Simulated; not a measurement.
## Molecular dynamics of Cu5Sb2S8, charge -1

Input file:

```yaml
accuracy: low
crystal:
  lattice:
    - [5.4338, 0.0, 0.0]
    - [0.0, 5.4338, 0.0]
    - [0.0, 0.0, 10.8676]
  atoms:
    - { symbol: Cu, position: [-0.06782085, 0.52052173, 0.25270191] }
    - { symbol: Cu, position: [0.54265881, 0.01282251, 0.23472602] }
    - { symbol: Cu, position: [0.12432963, -0.05486954, 0.51755384] }
    - { symbol: Sb, position: [-0.0446207, 0.02688851, -0.02912147] }
    - { symbol: S, position: [0.21058766, 0.31153567, 0.13473097] }
    - { symbol: S, position: [0.61971631, 0.35547511, 0.33748051] }
    - { symbol: S, position: [0.21373184, 0.2930304, 0.61370587] }
    - { symbol: S, position: [0.2075094, 0.86246916, 0.32596316] }
    - { symbol: Cu, position: [-0.01617852, 0.52212738, 0.7590306] }
    - { symbol: Cu, position: [0.39556376, 0.58437721, 0.00778425] }
    - { symbol: Sb, position: [0.64439842, 0.3105541, 0.55623028] }
    - { symbol: S, position: [0.75006368, 0.76321187, 0.61956133] }
    - { symbol: S, position: [0.23694284, 0.78991389, 0.86062283] }
    - { symbol: S, position: [0.72052472, 0.75102785, 0.10099249] }
    - { symbol: S, position: [0.70449022, 0.32227223, 0.86078382] }
total_charge: -1
basis:
  ecutwfc: 420.0
kpoints:
  mp_grid: { grid: [2, 2, 1] }
hamiltonian:
  xc: lda
scf:
  occupations: { method: fermi_dirac, width: 0.05 }
  lower_state_search: "off"
md:
  timestep: 3.0
  n_steps: 170
  ensemble: nve
  temperature: 1170.0
  initial_velocities: maxwell_boltzmann
  seed: 113461
```

Launched with:

```bash
$ dft run input.yaml --threads 1 --pin off --max-ram 3072MiB --backend cpu --events-out ev --progress --plain --runs-dir out
```

It goes on from the last frame of an earlier run, with new velocities.

Output, in part (step lines):

```
md step     0: t =     0.00 fs  T =  1170.0 K  F+E_penalty+E_count = -52399.21971671 eV  E_kin = 2.117279 eV  conserved = -52397.10243792 eV  (16 SCF iters)
md step     1: t =     3.00 fs  T =  1189.1 K  F+E_penalty+E_count = -52399.25453270 eV  E_kin = 2.151933 eV  conserved = -52397.10259964 eV  (11 SCF iters)
md step     2: t =     6.00 fs  T =  1198.6 K  F+E_penalty+E_count = -52399.27156879 eV  E_kin = 2.168956 eV  conserved = -52397.10261327 eV  (12 SCF iters)
md step     3: t =     9.00 fs  T =  1198.2 K  F+E_penalty+E_count = -52399.27079590 eV  E_kin = 2.168294 eV  conserved = -52397.10250238 eV  (12 SCF iters)
md step     4: t =    12.00 fs  T =  1189.1 K  F+E_penalty+E_count = -52399.25410916 eV  E_kin = 2.151794 eV  conserved = -52397.10231561 eV  (12 SCF iters)
md step     5: t =    15.00 fs  T =  1172.9 K  F+E_penalty+E_count = -52399.22465200 eV  E_kin = 2.122544 eV  conserved = -52397.10210828 eV  (6 SCF iters)
md step     6: t =    18.00 fs  T =  1151.7 K  F+E_penalty+E_count = -52399.18604475 eV  E_kin = 2.084128 eV  conserved = -52397.10191667 eV  (6 SCF iters)
md step     7: t =    21.00 fs  T =  1127.4 K  F+E_penalty+E_count = -52399.14186307 eV  E_kin = 2.040125 eV  conserved = -52397.10173763 eV  (5 SCF iters)
[... lines left out ...]
md step   170: t =   510.00 fs  T =   852.1 K  F+E_penalty+E_count = -52398.64416605 eV  E_kin = 1.542071 eV  conserved = -52397.10209546 eV  (13 SCF iters)
```

The steps, from the saved trajectory:

```csv
time (fs),T (K),potential energy less start (eV),conserved less start (meV/atom)
0.0,1170,0.000,0.00
15.0,1173,-0.005,0.02
30.0,1057,0.206,0.10
45.0,1095,0.136,0.05
60.0,1128,0.077,-0.01
75.0,982,0.340,-0.01
90.0,780,0.707,0.03
105.0,672,0.904,0.18
120.0,833,0.608,-0.04
135.0,798,0.673,0.02
150.0,630,0.980,0.18
165.0,814,0.645,0.08
180.0,1117,0.095,-0.07
195.0,1057,0.204,-0.07
210.0,822,0.633,0.25
225.0,1098,0.128,-0.14
240.0,1096,0.134,-0.03
255.0,867,0.551,0.11
270.0,802,0.668,0.09
285.0,852,0.577,0.05
300.0,927,0.440,0.04
315.0,954,0.391,0.04
330.0,938,0.420,0.05
345.0,953,0.394,0.03
360.0,915,0.462,0.03
375.0,893,0.502,0.09
390.0,948,0.401,-0.05
405.0,880,0.526,0.14
420.0,951,0.395,-0.05
435.0,867,0.549,0.11
450.0,903,0.483,0.05
465.0,954,0.391,0.01
480.0,869,0.546,0.03
495.0,775,0.716,0.11
510.0,852,0.576,0.02
```

The run went to its last step. The conserved energy stayed within 0.25 meV per atom of its start (net change 0.023 meV per atom), so the integration is sound. A run of 0.51 ps of so small a system gives no equilibrium averages. Limits of this set-up: coarse k mesh, low accuracy level, charged cell in a uniform background, uncorrected.

Mean squared displacements from the first frame to the last, about the centre of mass: Cu 0.58 Å², Sb 0.20 Å², S 0.52 Å².

Last frame:

```xyz
15
Lattice="5.4338 0.0000 0.0000 0.0000 5.4338 0.0000 0.0000 0.0000 10.8676" Properties=species:S:1:pos:R:3
Cu -0.018 3.066 2.619
Cu 2.993 0.024 2.666
Cu 0.162 0.460 4.476
Sb 0.162 0.155 -0.124
S 1.879 2.247 1.885
S 3.940 1.774 3.858
S 0.786 2.202 6.092
S 1.462 4.385 3.739
Cu -0.524 2.534 8.180
Cu 2.622 3.037 -0.023
Sb 3.121 1.518 6.232
S 3.549 3.740 6.868
S 0.758 3.705 9.563
S 4.098 4.312 1.387
S 3.505 1.415 9.698
```

Time of the run: 30 min on 1 thread of Arm Neoverse N1 (shared host), peak memory 0.69 GiB.
